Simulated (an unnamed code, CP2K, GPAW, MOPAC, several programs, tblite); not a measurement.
# What cheap methods get right for ScCuO2, part 3 of 3

Aim: run ScCuO2 through methods of unlike cost and see what each gets, and at what price.

Several programs; a static lattice, no spin polarisation. The steps go on from the part before.

### Step 7. PBE (plane waves, the unnamed code)

File input.yaml:

```yaml
crystal:
  lattice:
    - [1.6079303911, 0.9283390441, 5.6768667798]
    - [-1.6079303911, 0.9283390441, 5.6768667798]
    - [0.0, -1.8566780883, 5.6768667798]
  atoms:
    - { symbol: Sc, position: [0.5, 0.5, 0.5] }
    - { symbol: Cu, position: [0.0, 0.0, 0.0] }
    - { symbol: O, position: [0.106959832, 0.106959832, 0.106959832] }
    - { symbol: O, position: [0.893040168, 0.893040168, 0.893040168] }
kpoints:
  mp_grid: { grid: [10, 10, 10] }
  band_path:
    path:
      - [0.0, 0.0, 0.0]
      - [0.5, 0.5, 0.5]
      - [0.8155052536, 0.1844947464, 0.5]
      - [0.5, -0.1844947464, 0.1844947464]
      - [0.5, 0.0, 0.0]
      - [0.3422473732, -0.3422473732, 0.0]
      - [0.6577526268, 0.0, 0.3422473732]
      - [0.5, 0.0, 0.5]
      - [0.0, 0.0, 0.5]
    npoints: 1
hamiltonian:
  xc: pbe
scf:
  occupations: { method: fixed }
  n_extra_bands: 5
output:
  forces: true
  stress: true
  eigenvalues: true
```

Run with:

```bash
$ dft run input.yaml --threads 2 --pin off --max-ram 2764MiB --backend cpu --events-out ev --progress --plain --runs-dir out
```

The program printed:

```text
Warning: RAYON_NUM_THREADS=2 ignored (pool sized by the plan → 2); use --threads N
basis.fft_grid_basis auto: the FFT boxes are laid along the combinations [[1, 0, -1], [0, 1, -1], [0, 0, 1]] of the cell's own vectors, 3.216, 3.216 and 5.973 Å long. The dense box has 24×24×40 points. Along the cell's own vectors, as sized, it would have 40×40×40, 2.78 times as many. Of the 12 symmetry operations that the crystal satisfies within crystal.symmetry.tolerance (time reversal apart; of a slab, those that keep its plane) the dense box along the cell's own vectors carries 12, and the one as laid loses 8 of those. basis.fft_grid_basis: typed keeps the cell's own vectors: state it where this run's energies or levels are differenced outside the engine with another run's, or held beside a run that keeps those vectors.
scf.n_extra_bands = 5 over 21 filled bands (N_el = 42.0): the run solves 26 bands
Engine: dft, x86_64-unknown-linux-gnu
Pseudopotentials: kind: paw
Pseudopotential: Sc, paw, valence charge 11, recommended cutoff 420 eV (normal), Sc.paw
Pseudopotential: Cu, paw, valence charge 19, recommended cutoff 420 eV (normal), Cu.paw
Pseudopotential: O, paw, valence charge 6, recommended cutoff 420 eV (normal), O.paw
Functional definition: PBE
  parameter kappa = 0.804
  parameter beta = 0.06672455060314922
  exchange = pbe_x(kappa = kappa, mu = beta*pi^2/3)
  correlation = pbe_c(beta = beta)
Crystal: 4 atoms, lattice volume = 50.843 Å³
Basis set: ecut = 420 eV, 1003 PW (Γ), FFT grids on a1−a3, a2−a3, a3, exchange–correlation on 48×48×80 points (8 copies of the dense FFT grid, shifted against one another)
Bands: 26, of which v1, the nominal top of the filled ones, is band 21 counted from 1 (20 counted from 0)
Symmetry: 12 space group operations
Space group: R-3m (ITA 166), of the structure as read, at distance tolerance 3.7e-5 Å
k-points: 116 of 1000
Non-local potential: Sc, projectors of the file, l = 0: 3, l = 1: 2, l = 2: 3, l = 3: 1
Non-local potential: Cu, projectors of the file, l = 0: 3, l = 1: 2, l = 2: 3, l = 3: 1
Non-local potential: O, projectors of the file, l = 0: 2, l = 1: 2, l = 2: 1
PAW form: soft (Blöchl's): semilocal exchange-correlation on the pseudo side does not see the compensation charge
PAW one-centre angular grid: Sc, 590 points (default); XC on 64 Gauss nodes
PAW one-centre angular grid: Cu, 590 points (default); XC on 64 Gauss nodes
PAW one-centre angular grid: O, 110 points (default); XC on 64 Gauss nodes
Initial density: superposition of atomic densities (neutral atoms: chi_scale 0, normalization atom), corrected by the library's trained network
Initial wavefunctions: pseudopotential atomic-orbital guess
Functional: x = pbe(κ = 0.804, μ = 0.2195149727645171), c = pbe(β = 0.06672455060314922)
SCF iter   1: F=—  HF=-9900.370977 eV  |F-HF|=—  |Δ(HF+E_count)|=         —  Δρ=1.00e-3  dr2=1.86e-4  ethr=1.77e-3  ⟨swp⟩=3.7  Hψ=9934  notcnv=0  defer=201
preconditioner: auto → none  [insulator: Δε(μ)=2.223 eV  Ē_g=13.437 eV  n_scr=16 (ndim 8)  ℏωp=29.5 eV  f_vac=0.016  ε∞_Penn≈5.8]
SCF iter   2: F=—  HF=-9900.371707 eV  |F-HF|=—  |Δ(HF+E_count)|=   7.30e-4  Δρ=6.54e-4  dr2=1.30e-4  ethr=4.42e-7  ⟨swp⟩=3.1  Hψ=7421  notcnv=0  defer=345
SCF iter   3: F=—  HF=-9900.371778 eV  |F-HF|=—  |Δ(HF+E_count)|=   7.13e-5  Δρ=6.43e-4  dr2=1.01e-4  ethr=3.08e-7  ⟨swp⟩=2.0  Hψ=5197  notcnv=0  defer=272
SCF iter   4: F=—  HF=-9900.371835 eV  |F-HF|=—  |Δ(HF+E_count)|=   5.65e-5  Δρ=2.31e-4  dr2=1.30e-5  ethr=2.42e-7  ⟨swp⟩=2.0  Hψ=3598  notcnv=0  defer=116
SCF iter   5: F=—  HF=-9900.371744 eV  |F-HF|=—  |Δ(HF+E_count)|=   9.08e-5  Δρ=6.51e-5  dr2=6.96e-7  ethr=3.08e-8  ⟨swp⟩=2.0  Hψ=4373  notcnv=0  defer=116
SCF iter   6: F=-9900.371747 eV  HF=-9900.371746 eV  |F-HF|=4.05e-7  |Δ(HF+E_count)|=   2.15e-6  Δρ=2.30e-5  dr2=6.85e-8  ethr=2.38e-10  ⟨swp⟩=7.3  Hψ=13390  notcnv=0
SCF 1 converged in 6 iterations: F = -9900.371747 eV  dr2 = 6.85e-8
NSCF: frozen V_eff on 9 k-points
SCF converged after 6 iterations
Free energy (F): -9900.371747 eV
Harris-Foulkes:  -9900.371746 eV  (|F-HF|=4.05e-7)
Internal energy: -9900.371747 eV  (E = F + TS)
E sigma→0 (E₀):  -9900.371747 eV
Fermi energy:    9.539644 eV
--- Per-component energies (eV) ---
  E_band       = -627.025400
  E_kinetic    = 914.633341
  E_local      = -6596.064427  (includes V_loc(G=0)·N_el)
  E_nonlocal   = 569.325795
  E_hartree    = 2781.264526
  E_xc         = -342.334911
  E_vxc        = -434.152389  (∫ρ·V_xc dr)
  E_paw        = -2936.794887  (= ΣΔE_a)
  E_vpaw       = -643.298857  (= ΣTr[D̂ρ^β])
  E_aug_tail   = 0.005165  (compensation charges beyond the density's cutoff)
  E_ewald      = -4290.406348
  E_smearing   = -0.000000  (= −TS)
  E_closure    = 0.000000  (closes the sum)
  Σ components = -9900.371747   (vs F -9900.371747, Δ=0.00e0)
--- Forces (eV/Å), atoms counted from 1 ---
  atom   1  Sc     0.00000000    -0.00000000    -0.00000000
  atom   2  Cu     0.00000000     0.00000000    -0.00000000
  atom   3  O      0.00000000    -0.00000000     0.09552806
  atom   4  O      0.00000000     0.00000000    -0.09552806
  max |Σ_I F_I| component: 1.39e-17 eV/Å
--- Stress (GPa, compression-positive) ---
        2.955244       0.000000       0.000000
        0.000000       2.955244      -0.000000
        0.000000      -0.000000       4.584644
  P = ⅓ Tr σ = 3.4984 GPa (34.984 kbar)
--- Band table (eV; the first three rows and the last of 116) ---
[... 4 lines left out ...]
```

It took 4.4 s on 2 threads of Intel Xeon Platinum 8259CL at 2.50GHz (Skylake/Cascade Lake), shared host; peak memory 0.48 GiB.

Gap 2.23 eV; pressure 3.5 GPa.

An earlier relaxation at this level, not shown, gives 13.02 Å³ an atom.

Further single points at scaled volumes (its own cell, shape and fractional coordinates held; logs not shown):

| volume (Å³/atom) | energy (meV/atom, from the lowest) |
| --- | --- |
| 12.24 | 23.1 |
| 12.63 | 5.4 |
| 13.02 | 0.0 |
| 13.41 | 5.0 |
| 13.80 | 18.9 |

A third-order Birch-Murnaghan fit gives V₀ = 13.02 Å³ an atom and B₀ = 142 GPa, with shape and fractional coordinates held.

### Step 8. r2SCAN (plane waves, the unnamed code)

Changes to input.yaml since step 7:

```diff
@@ -25,3 +25,3 @@
 hamiltonian:
-  xc: pbe
+  xc: r2scan
 scf:
```

Run with:

```bash
$ dft run input.yaml --threads 2 --pin off --max-ram 2764MiB --backend cpu --events-out ev --progress --plain --runs-dir out
```

The program printed, shortened:

```text
Warning: RAYON_NUM_THREADS=2 ignored (pool sized by the plan → 2); use --threads N
[...]
scf.n_extra_bands = 5 over 21 filled bands (N_el = 42.0): the run solves 26 bands
[...]
[... 1 set-up line as earlier in the session ...]
Pseudopotential: Sc, paw, valence charge 11, recommended cutoff 500 eV (meta_gga), Sc.paw
Pseudopotential: Cu, paw, valence charge 19, recommended cutoff 500 eV (meta_gga), Cu.paw
[...]
  atom   1  Sc     0.00000000     0.00000000    -0.00000000
  atom   2  Cu    -0.00000000    -0.00000000     0.00000000
  atom   3  O     -0.00000000     0.00000000    -0.00020307
  atom   4  O      0.00000000    -0.00000000     0.00020307
[...]
--- Stress (GPa, compression-positive) ---
       -0.005811       0.000000       0.000000
        0.000000      -0.005811      -0.000000
        0.000000      -0.000000       0.012734
  P = ⅓ Tr σ = 0.0004 GPa (0.004 kbar)
--- Band table (eV; the first three rows and the last of 116) ---
[... band rows left out ...]
[...]
```

Wall time 11 s (2 threads of Intel Xeon Platinum 8259CL at 2.50GHz (Skylake/Cascade Lake), shared host); peak memory 0.61 GiB.

Gap 2.47 eV; pressure 0.0 GPa.

An earlier relaxation at this level, not shown, gives 12.71 Å³ an atom.

Further single points at scaled volumes (its own cell, shape and fractional coordinates held; logs not shown):

```csv
volume (Å³/atom),"energy (meV/atom, from the lowest)"
11.95,25.0
12.33,5.9
12.71,0.0
13.09,5.3
13.47,20.2
```

A third-order Birch-Murnaghan fit gives V₀ = 12.71 Å³ an atom and B₀ = 157 GPa, with shape and fractional coordinates held.

### Step 9. GFN2-xTB (tblite): no result

File run.py:

```python
import json
from ase import Atoms
from ase.build import make_supercell
from ase.units import Bohr, GPa, Hartree
from tblite.interface import Calculator

atoms = Atoms(['Sc', 'Cu', 'O', 'O'],
              cell=[[1.60793039, 0.92833904, 5.67686678], [-1.60793039, 0.92833904, 5.67686678], [0.0, -1.85667809, 5.67686678]],
              scaled_positions=[[0.5, 0.5, 0.5], [0.0, 0.0, 0.0], [0.106959832, 0.106959832, 0.106959832], [0.893040168, 0.893040168, 0.893040168]],
              pbc=True)
cluster = make_supercell(atoms, [[3, -3, 0], [0, 3, -3], [1, 1, 1]])
calc = Calculator('GFN2-xTB', cluster.numbers, cluster.positions / Bohr, lattice=cluster.cell[:] / Bohr, periodic=cluster.pbc)
calc.set('temperature', 0.02 / Hartree)
calc.set('max-iter', 150)
res = calc.singlepoint()
levels = res.get('orbital-energies') * Hartree
nv = round(res.get('orbital-occupations').sum() / 2)
cells = len(cluster) // len(atoms)
out = {'energy_per_cell': res.get('energy') * Hartree / cells, 'homo': levels[nv - 1], 'lumo': levels[nv],
       'stress': (-res.get('virial') * Hartree / cluster.get_volume() / GPa).tolist(), 'charges': res.get('charges')[:len(atoms)].tolist(), 'electrons': 2 * nv / cells}
json.dump(out, open('results.json', 'w'))
for key, value in out.items():
    print(key, value)
```

Run with:

```bash
$ python run.py
```

The program printed:

```text
[... start of the log left out ...]
    103     -358.1061802079  -4.2178190E-03   5.3626905E-03
    104     -358.0960163458   1.0163862E-02   6.7398667E-03
    105     -358.0984066277  -2.3902819E-03   6.3417047E-03
    106     -358.0900086507   8.3979770E-03   6.9186216E-03
    107     -358.1075487346  -1.7540084E-02   4.7799304E-03
    108     -358.1079956005  -4.4686585E-04   4.7503375E-03
    109     -358.1067864462   1.2091543E-03   4.9285995E-03
    110     -358.1096613796  -2.8749335E-03   4.4879462E-03
    111     -358.1047193693   4.9420104E-03   5.1311275E-03
    112     -358.0980989232   6.6204460E-03   5.9966118E-03
    113     -358.0980694968   2.9426400E-05   6.0222180E-03
    114     -358.0987332978  -6.6380095E-04   5.9418597E-03
    115     -358.0983387617   3.9453610E-04   5.9910189E-03
    116     -358.0998596114  -1.5208497E-03   5.8035770E-03
    117     -358.0874142574   1.2445354E-02   7.1757453E-03
    118     -358.0956641013  -8.2498439E-03   6.2377846E-03
    119     -358.1073981350  -1.1734034E-02   4.7226827E-03
    120     -358.1068668972   5.3123783E-04   4.7760623E-03
    121     -358.1037962264   3.0706708E-03   5.1528968E-03
    122     -358.1042336307  -4.3740434E-04   5.0827150E-03
    123     -358.1139423893  -9.7087586E-03   3.7258833E-03
    124     -358.1135088093   4.3358004E-04   3.7289285E-03
    125     -358.1144209813  -9.1217207E-04   3.5808998E-03
    126     -358.1154792136  -1.0582323E-03   3.3742011E-03
    127     -358.1154836931  -4.4794953E-06   3.3733715E-03
    128     -358.1175892615  -2.1055683E-03   2.9936677E-03
    129     -358.1173331906   2.5607085E-04   3.0486412E-03
    130     -358.1132360596   4.0971310E-03   3.7615572E-03
    131     -358.1137474176  -5.1135802E-04   3.6793822E-03
    132     -358.1141485653  -4.0114770E-04   3.6566652E-03
    133     -358.1145881567  -4.3959146E-04   3.5687764E-03
    134     -358.1116863346   2.9018222E-03   4.1111250E-03    134     -358.1116863346   2.9018222E-03   4.1111250E-03
```

Hardware: 1 thread of Intel Xeon Platinum 8259CL at 2.50GHz (Skylake/Cascade Lake), shared host.

The run met its time limit.

### Step 10. All methods side by side

Run the same way but not shown above: PBE/DZVP, coarse PBE.

Gap and time are those of the single point on the reference cell; the volume comes from each method's relaxation, or else from its energy curve; the modulus is at fixed shape. Times are rough (shared host). GLLB-SC's gap includes its derivative discontinuity.

```
           method                 kind  gap (eV)  volume (Å³/atom)  B₀ (GPa)  atoms computed  CPU time
              PM7       semi-empirical      3.67                 –         –             108         –
GFN1-xTB (tblite)        tight binding      0.34                 –         –             108         –
         PBE/DZVP          small basis      2.21             13.12       145               4         –
  PBE/single-zeta          small basis      1.90                 –         –               4         –
          PBE/SZV          small basis      2.12             13.06       156               4         –
       coarse PBE  low cutoff and mesh      2.38                 –         –               4     1.5 s
          GLLB-SC      model potential      4.38                 –         –               4         –
              PBE          plane waves      2.23             13.02       142               4     8.3 s
           r2SCAN          plane waves      2.47             12.71       157               4      21 s
```

### Step 11. Summary of results

What follows sums up all 3 parts.

| quantity | value |
| --- | --- |
| r2SCAN | gap 2.47 eV, 12.71 Å³/atom, B₀ 157 GPa |
| gap: nearest and farthest of the other methods | coarse PBE (-0.08 eV), GFN1-xTB (tblite) (-2.13 eV) |
| volume: nearest and farthest of the other methods | PBE/SZV (+2.8 %), PBE/DZVP (+3.2 %) |
| bulk modulus: nearest and farthest of the other methods | PBE/SZV (-1 %), PBE/DZVP (-8 %) |

In words: For the gap, of the 7 methods compared (full PBE left aside), coarse PBE comes nearest to r2SCAN and GFN1-xTB (tblite) is farthest. For the volume, of the 2 methods compared (full PBE left aside), PBE/SZV comes nearest to r2SCAN and PBE/DZVP is farthest. For the bulk modulus, of the 2 methods compared (full PBE left aside), PBE/SZV comes nearest to r2SCAN and PBE/DZVP is farthest. A minimal basis or a coarse cutoff and mesh shifts results by its own error, so closeness to r2SCAN can be chance. Cluster runs see only the k-points that fold onto the zone centre, so their gaps can miss the band edges. GLLB-SC is compared with its derivative discontinuity added. No volume is given for PM7, GFN1-xTB (tblite), PBE/single-zeta, coarse PBE, which can hide a larger miss. r2SCAN is a yardstick, not the truth: it usually gives gaps below the measured ones.
